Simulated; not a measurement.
**YSn3: single points about a listed cell**

Aim: see how energy, forces, stress and gap of YSn3 answer to swapped elements, distortions that keep the symmetry, other functionals. Nothing is relaxed unless a step says so.

Program: an electronic-structure code. Level of theory: DFT PBE, scalar-relativistic, plane waves, PAW. These are calculated values, not measurements.

3 further runs of the same task are left out: 3 that didn't finish.

**1. The structure to begin with**

The structure is cubic, space group Fm-3m (No. 225). Conventional cell: a = 7.642 Å, b = 7.642 Å, c = 7.642 Å, α = 90.00°, β = 90.00°, γ = 90.00°. Y (site symmetry m-3m) has 8 Sn at 3.31 Å as nearest neighbours. Sn (site symmetry m-3m) has 8 Sn at 3.31 Å as nearest neighbours. Sn (site symmetry -43m) is surrounded by 4 Y at 3.31 Å and 4 Sn at 3.31 Å.

Structure file:

```
Y Sn
1.0
     0.00000    3.82079    3.82079
     3.82079    0.00000    3.82079
     3.82079    3.82079    0.00000
Y Sn
1 3
Cartesian
  0.0000 0.0000 0.0000
  3.8208 3.8208 3.8208
  1.9104 1.9104 1.9104
  5.7312 5.7312 5.7312
```

The structure comes from the Materials Project (structure only).

**2. A change within the space group**

What differs from the listed cell: strain xx, yy, zz, yz, xz, xy = +1.7, +1.7, +1.7, +0.0, +0.0, +0.0 %.

The input, input.yaml:

```yaml
crystal:
  lattice:
    - [0.0, 3.8870786718, 3.8870786718]
    - [3.8870786718, 0.0, 3.8870786718]
    - [3.8870786718, 3.8870786718, 0.0]
  atoms:
    - { symbol: "Y", position: [0.0, 0.0, 0.0] }
    - { symbol: Sn, position: [0.5, 0.5, 0.5] }
    - { symbol: Sn, position: [0.25, 0.25, 0.25] }
    - { symbol: Sn, position: [0.75, 0.75, 0.75] }
basis:
  ecutwfc: 420
kpoints:
  mp_grid: { grid: [10, 10, 10] }
hamiltonian:
  xc: pbe
scf:
  occupations: { method: gaussian, width: 0.1 }
output:
  forces: true
  stress: true
  eigenvalues: true
```

Run with:

```bash
> dft run input.yaml --threads 1 --pin off --max-ram 1331MiB --backend cpu --events-out ev --progress --plain --runs-dir out
```

What it wrote (excerpt; [...] marks lines left out):

```text
Warning: RAYON_NUM_THREADS=1 ignored (pool sized by the plan → 1); use --threads N
[...]
Pseudopotentials: kind: paw
Pseudopotential: Y, paw, valence charge 11, recommended cutoff 420 eV (normal), Y.paw
Pseudopotential: Sn, paw, valence charge 14, recommended cutoff 420 eV (normal), Sn.paw
Functional definition: PBE
[...]
Crystal: 4 atoms, lattice volume = 117.463 Å³
Basis set: ecut = 420 eV, 2277 PW (Γ), exchange–correlation on 80×80×80 points (8 copies of the dense FFT grid, shifted against one another)
Bands: 32, of which v1, the nominal top of the filled ones, is band 27 counted from 1 (26 counted from 0)
Symmetry: 48 space group operations
Space group: Fm-3m (ITA 225), of the structure as read, at distance tolerance 4.9e-5 Å
k-points: 47 of 1000
[...]
SCF iter   1: F=—  HF=-21922.009869 eV  |F-HF|=—  |Δ(HF+E_count)|=         —  Δρ=2.66e-3  dr2=2.62e-2  ethr=1.77e-3  ⟨swp⟩=6.3  Hψ=6169  notcnv=0
[...]
SCF iter   6: F=-21922.005123 eV  HF=-21922.005123 eV  |F-HF|=1.25e-9  |Δ(HF+E_count)|=   1.88e-7  Δρ=4.02e-6  dr2=2.36e-8  ethr=1.89e-10  ⟨swp⟩=8.9  Hψ=6143  notcnv=0
[...]
SCF converged after 6 iterations
Free energy (F): -21922.005123 eV
[...]
E sigma→0 (E₀):  -21921.997324 eV
Entropy (-TS):   -0.015598 eV (-3.900 meV/atom)
Fermi energy:    10.166155 eV
[...]
--- Forces (eV/Å), atoms counted from 1 ---
  atom   1  Y     -0.00000000     0.00000000    -0.00000000
  atom   2  Sn     0.00000000    -0.00000000    -0.00000000
  atom   3  Sn    -0.00000000     0.00000000     0.00000000
  atom   4  Sn     0.00000000     0.00000000    -0.00000000
[...]
--- Stress (GPa, compression-positive) ---
       -2.195762      -0.000000      -0.000000
       -0.000000      -2.195762      -0.000000
       -0.000000       0.000000      -2.195762
  P = ⅓ Tr σ = -2.1958 GPa (-21.958 kbar)
--- Band table (eV; the first three rows and the last of 47) ---
[...]
```

Run time: 16 s. Hardware: 1 thread of an Arm CPU, shared host; peak memory 0.49 GiB.

**3. A distortion that keeps the symmetry**

Against the listed cell: strain xx, yy, zz, yz, xz, xy = +0.3, +0.3, +0.3, +0.0, +0.0, +0.0 %.

Edit input.yaml of step 2 so:

```diff
@@ -2,5 +2,5 @@
   lattice:
-    - [0.0, 3.8870786718, 3.8870786718]
-    - [3.8870786718, 0.0, 3.8870786718]
-    - [3.8870786718, 3.8870786718, 0.0]
+    - [0.0, 3.8312569591, 3.8312569591]
+    - [3.8312569591, 0.0, 3.8312569591]
+    - [3.8312569591, 3.8312569591, 0.0]
   atoms:
```

Run with:

```bash
> dft run input.yaml --threads 1 --pin off --max-ram 1331MiB --backend cpu --events-out ev --progress --plain --runs-dir out
```

What it wrote (excerpt; [...] marks lines left out):

```text
Warning: RAYON_NUM_THREADS=1 ignored (pool sized by the plan → 1); use --threads N
[...]
[... 4 set-up lines as earlier in the session ...]
[...]
Crystal: 4 atoms, lattice volume = 112.474 Å³
Basis set: ecut = 420 eV, 2133 PW (Γ), exchange–correlation on 80×80×80 points (8 copies of the dense FFT grid, shifted against one another)
Bands: 32, of which v1, the nominal top of the filled ones, is band 27 counted from 1 (26 counted from 0)
[... 1 set-up line as earlier in the session ...]
Space group: Fm-3m (ITA 225), of the structure as read, at distance tolerance 4.8e-5 Å
k-points: 47 of 1000
[...]
SCF iter   1: F=—  HF=-21922.048356 eV  |F-HF|=—  |Δ(HF+E_count)|=         —  Δρ=2.78e-3  dr2=2.57e-2  ethr=1.77e-3  ⟨swp⟩=6.2  Hψ=6201  notcnv=0
[...]
SCF iter   6: F=-21922.043379 eV  HF=-21922.043379 eV  |F-HF|=2.15e-10  |Δ(HF+E_count)|=   1.64e-7  Δρ=3.69e-6  dr2=1.77e-8  ethr=1.89e-10  ⟨swp⟩=8.9  Hψ=6151  notcnv=0
[...]
SCF converged after 6 iterations
Free energy (F): -21922.043379 eV
[...]
E sigma→0 (E₀):  -21922.035715 eV
Entropy (-TS):   -0.015329 eV (-3.832 meV/atom)
Fermi energy:    10.772648 eV
[...]
--- Forces (eV/Å), atoms counted from 1 ---
  atom   1  Y     -0.00000000     0.00000000     0.00000000
  atom   2  Sn     0.00000000    -0.00000000     0.00000000
  atom   3  Sn    -0.00000000     0.00000000    -0.00000000
  atom   4  Sn     0.00000000     0.00000000     0.00000000
[...]
--- Stress (GPa, compression-positive) ---
       -0.182594      -0.000000      -0.000000
       -0.000000      -0.182594       0.000000
       -0.000000       0.000000      -0.182594
  P = ⅓ Tr σ = -0.1826 GPa (-1.826 kbar)
--- Band table (eV; the first three rows and the last of 47) ---
[...]
```

It took 16 s on 1 thread of an Arm CPU, shared host; peak memory 0.48 GiB.

**4. Functional and cell changed: LDA**

Against the listed cell: strain xx, yy, zz, yz, xz, xy = -2.5, -2.5, -2.5, +0.0, +0.0, +0.0 %.

Edit input.yaml of step 3 so:

```diff
@@ -2,5 +2,5 @@
   lattice:
-    - [0.0, 3.8312569591, 3.8312569591]
-    - [3.8312569591, 0.0, 3.8312569591]
-    - [3.8312569591, 3.8312569591, 0.0]
+    - [0.0, 3.7250390527, 3.7250390527]
+    - [3.7250390527, 0.0, 3.7250390527]
+    - [3.7250390527, 3.7250390527, 0.0]
   atoms:
@@ -15,3 +15,3 @@
 hamiltonian:
-  xc: pbe
+  xc: lda
 scf:
@@ -22 +22,2 @@
   eigenvalues: true
+  populations: true
```

Run with:

```bash
> dft run input.yaml --threads 1 --pin off --max-ram 1331MiB --backend cpu --events-out ev --progress --plain --runs-dir out
```

What it wrote (excerpt; [...] marks lines left out):

```text
Warning: RAYON_NUM_THREADS=1 ignored (pool sized by the plan → 1); use --threads N
[...]
[... 3 set-up lines as earlier in the session ...]
Functional definition: SPW92
[...]
Crystal: 4 atoms, lattice volume = 103.377 Å³
Basis set: ecut = 420 eV, 1989 PW (Γ)
Bands: 32, of which v1, the nominal top of the filled ones, is band 27 counted from 1 (26 counted from 0)
[... 1 set-up line as earlier in the session ...]
Space group: Fm-3m (ITA 225), of the structure as read, at distance tolerance 4.7e-5 Å
k-points: 47 of 1000
[...]
SCF iter   1: F=—  HF=-21385.082875 eV  |F-HF|=—  |Δ(HF+E_count)|=         —  Δρ=8.33e-3  dr2=6.22e-2  ethr=1.77e-3  ⟨swp⟩=6.3  Hψ=6246  notcnv=0
[...]
SCF iter   6: F=-21385.064161 eV  HF=-21385.064161 eV  |F-HF|=3.34e-8  |Δ(HF+E_count)|=   8.43e-8  Δρ=5.26e-6  dr2=3.83e-8  ethr=1.89e-10  ⟨swp⟩=9.1  Hψ=7161  notcnv=0
[...]
SCF converged after 6 iterations
Free energy (F): -21385.064161 eV
[...]
E sigma→0 (E₀):  -21385.057052 eV
Entropy (-TS):   -0.014218 eV (-3.555 meV/atom)
Fermi energy:    11.677028 eV
[...]
--- Forces (eV/Å), atoms counted from 1 ---
  atom   1  Y     -0.00000000     0.00000000     0.00000000
  atom   2  Sn     0.00000000    -0.00000000     0.00000000
  atom   3  Sn    -0.00000000     0.00000000    -0.00000000
  atom   4  Sn    -0.00000000    -0.00000000     0.00000000
[...]
--- Stress (GPa, compression-positive) ---
        0.103417      -0.000000      -0.000000
        0.000000       0.103417      -0.000000
        0.000000       0.000000       0.103417
  P = ⅓ Tr σ = 0.1034 GPa (1.034 kbar)
--- Band table (eV; the first three rows and the last of 47) ---
[...]
--- Löwdin populations: 4 sites ---
  site symbol       q [e]
     0      Y     10.6597
     1     Sn     13.9517
     2     Sn     14.1197
     3     Sn     14.1197
  spilling = 0.002814 (of n_electrons = 53.000000)
```

Run time: 19 s. Hardware: 1 thread of an Arm CPU, shared host; peak memory 0.44 GiB.

Per atom:

| atom | Löwdin electrons |
| --- | --- |
| Y1 | 10.66 |
| Sn2 | 13.95 |
| Sn3 | 14.12 |
| Sn4 | 14.12 |

**5. One element swapped, cell strained: Sn → C, first probe**

Against the listed cell: C takes all sites of Sn, and lengths are scaled by 0.813 as a first guess of the size; strain xx, yy, zz, yz, xz, xy = +2.0, +2.0, +2.0, +0.0, +0.0, +0.0 %.

The input, input.yaml:

```yaml
crystal:
  lattice:
    - [0.0, 3.1697168117, 3.1697168117]
    - [3.1697168117, 0.0, 3.1697168117]
    - [3.1697168117, 3.1697168117, 0.0]
  atoms:
    - { symbol: "Y", position: [0.0, 0.0, 0.0] }
    - { symbol: C, position: [0.5, 0.5, 0.5] }
    - { symbol: C, position: [0.25, 0.25, 0.25] }
    - { symbol: C, position: [0.75, 0.75, 0.75] }
basis:
  ecutwfc: 420
kpoints:
  mp_grid: { grid: [6, 6, 6] }
hamiltonian:
  xc: pbe
scf:
  occupations: { method: gaussian, width: 0.1 }
output:
  forces: true
  stress: true
  eigenvalues: true
```

Run with:

```bash
> dft run input.yaml --threads 1 --pin off --max-ram 1331MiB --backend cpu --events-out ev --progress --plain --runs-dir out
```

What it wrote (excerpt; [...] marks lines left out):

```text
[...]
SCF converged after 6 iterations
Free energy (F): -4590.446143 eV
[...]
E sigma→0 (E₀):  -4590.440438 eV
Entropy (-TS):   -0.011409 eV (-2.852 meV/atom)
Fermi energy:    6.784811 eV
[...]
--- Forces (eV/Å), atoms counted from 1 ---
  atom   1  Y     -0.00000000    -0.00000000    -0.00000000
  atom   2  C      0.00000000    -0.00000000    -0.00000000
  atom   3  C     -0.00000000     0.00000000    -0.00000000
  atom   4  C      0.00000000     0.00000000    -0.00000000
[...]
--- Stress (GPa, compression-positive) ---
      -22.028242      -0.000000       0.000000
       -0.000000     -22.028242      -0.000000
        0.000000      -0.000000     -22.028242
  P = ⅓ Tr σ = -22.0282 GPa (-220.282 kbar)
--- Band table (eV; the first three rows and the last of 16) ---
  k-point 0: bands = ["-35.5795", "-15.4841", "-15.4841", "-15.4841", "-4.6428", "-0.6354", "0.3945", "4.4640", "4.4640", "4.4640", "5.8579", "5.8579", "5.8579", "8.7973", "8.7973", "8.7973"]
[...]
```

Wall time 2 s (1 thread of an Arm CPU, shared host); peak memory 0.34 GiB.

[end of part 1 of 2]
